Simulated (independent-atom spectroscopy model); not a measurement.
# RbNb6S8: spectra and optical constants from atomic data

What would one expect for RbNb6S8? Wanted: its electron mean free paths and its core-loss edges.

The numbers are computed with independent-atom spectroscopy model (version 2): independent atoms, textbook formulas over atomic cross sections; no chemical shifts or fine structure; level and line energies, yields and scattering factors come from tables.

### Step 1. The sample

- formula: RbNb6S8
- density: 5.278 g/cm³ (from a DFT-relaxed cell)
- molar mass: 899.39 g/mol
- atoms per volume: 53.0 per nm³

```csv
element,atoms (%),mass (%)
Rb,6.7,9.5
Nb,40.0,62.0
S,53.3,28.5
```

### Step 2. How far electrons travel

Model: electron mean free paths: inelastic by TPP-2M with the stated gap parameter, elastic and transport from Dirac partial-wave cross sections of free atoms, attenuation length as the inelastic path times 1 - 0.738 albedo.

Input values:

```json
{
  "elements": ["Rb", "Nb", "S"],
  "counts": [1, 6, 8],
  "density": 5.278,
  "electron_energy": [174.0, 300.0, 504.0, 700.0, 1200.0, 1400.0, 3000.0, 8000.0],
  "valence_electrons": 79,
  "tpp_gap_parameter": 0.0
}
```

Units: density in g/cm³, electron_energy in eV, tpp_gap_parameter in eV.

Result record (digits trimmed):

```text
status: converged
inelastic [nm]: [0.63103, 0.86088, 1.2162, 1.5391, 2.3097, 2.6033, 4.7861, 10.814]
elastic [nm]: [0.3539, 0.48628, 0.6457, 0.77372, 1.0567, 1.1582, 1.8739, 3.717]
transport [nm]: [1.1, 1.6823, 2.8157, 4.0788, 8.0073, 9.7951, 28.465, 127.72]
albedo: [0.36455, 0.33851, 0.30164, 0.27396, 0.22387, 0.20997, 0.14394, 0.078058]
attenuation_length [nm]: [0.46126, 0.64582, 0.94545, 1.2279, 1.9281, 2.1999, 4.2777, 10.191]
plasmon_energy [eV]: 19.608
```

```csv
energy (eV),inelastic (nm),elastic (nm),transport (nm),3 × attenuation length (nm)
174.0,0.631,0.354,1.10,1.38
300.0,0.861,0.486,1.68,1.94
504.0,1.22,0.646,2.82,2.84
700.0,1.54,0.774,4.08,3.68
1200,2.31,1.06,8.01,5.78
1400,2.60,1.16,9.80,6.60
3000,4.79,1.87,28.5,12.8
8000,10.8,3.72,128,30.6
```

### Step 3. Energy-loss signals

Model: core-loss signal of a thin specimen = atoms x partial cross section (first Born, Dirac-Hartree-Slater continuum), each subshell from its own tabulated edge; single scattering, no white lines; K, p, d and f edges from 35 to 3200 eV, the lower partner alone where a pair is split widely.

Input values:

```json
{
  "elements": ["Rb", "Nb", "S"],
  "counts": [1, 6, 8],
  "density": 5.278,
  "beam_energy": 200,
  "collection_angle": 20,
  "window": 50
}
```

Units: density in g/cm³, beam_energy in keV, collection_angle in mrad, window in eV.

Result record (digits trimmed):

```text
status: converged
edge_element: ["Rb", "S", "Nb", "Rb", "Nb", "Rb", "Nb", "S"]
edge_name: ["M45", "L23", "M45", "M23", "M23", "L3", "L3", "K"]
edge_energy [eV]: [112.0, 162.5, 202.3, 239.1, 360.6, 1804.0, 2371.0, 2472.0]
edge_cross_section [b]: [28915.0, 31917.0, 13042.0, 3934.4, 2209.7, 127.22, 54.128, 21.517]
edge_signal [% of strongest]: [11.324, 100.0, 30.647, 1.5409, 5.1924, 0.049823, 0.12719, 0.067415]
```

Spectrum (EELS); heights are relative areas.

```
Rb M45 112.0      11.3 ########################
 S L23 162.5       100 ################################
Nb M45 202.3      30.6 ###########################
Rb M23 239.1      1.54 ################
Nb M23 360.6      5.19 #####################
  Rb L3 1804    0.0498 ###
  Nb L3 2371     0.127 ######
    S K 2472    0.0674 ####
```
(bars on a logarithmic scale, % of the strongest)

### Step 4. Results

| quantity | value |
| --- | --- |
| inelastic path at 1200 eV | 2.31 nm |
| attenuation length there | 1.93 nm |
| free-electron plasmon energy | 19.6 eV |
| strongest loss edge | S L23, 162.5 eV |

In words: Three attenuation lengths at 1200 eV make 5.8 nm, the depth that gives 95 % of the signal at normal exit. Above that the inelastic path grows about as energy to the power 0.81. With the gap parameter at zero the paths are too short if the compound is an insulator. In the loss spectrum the strongest is S L23 at 162.5 eV; S gives 67 % of the summed signal with 53 % of the atoms. Independent atoms give no chemical shifts, near-edge structure or detector effects.
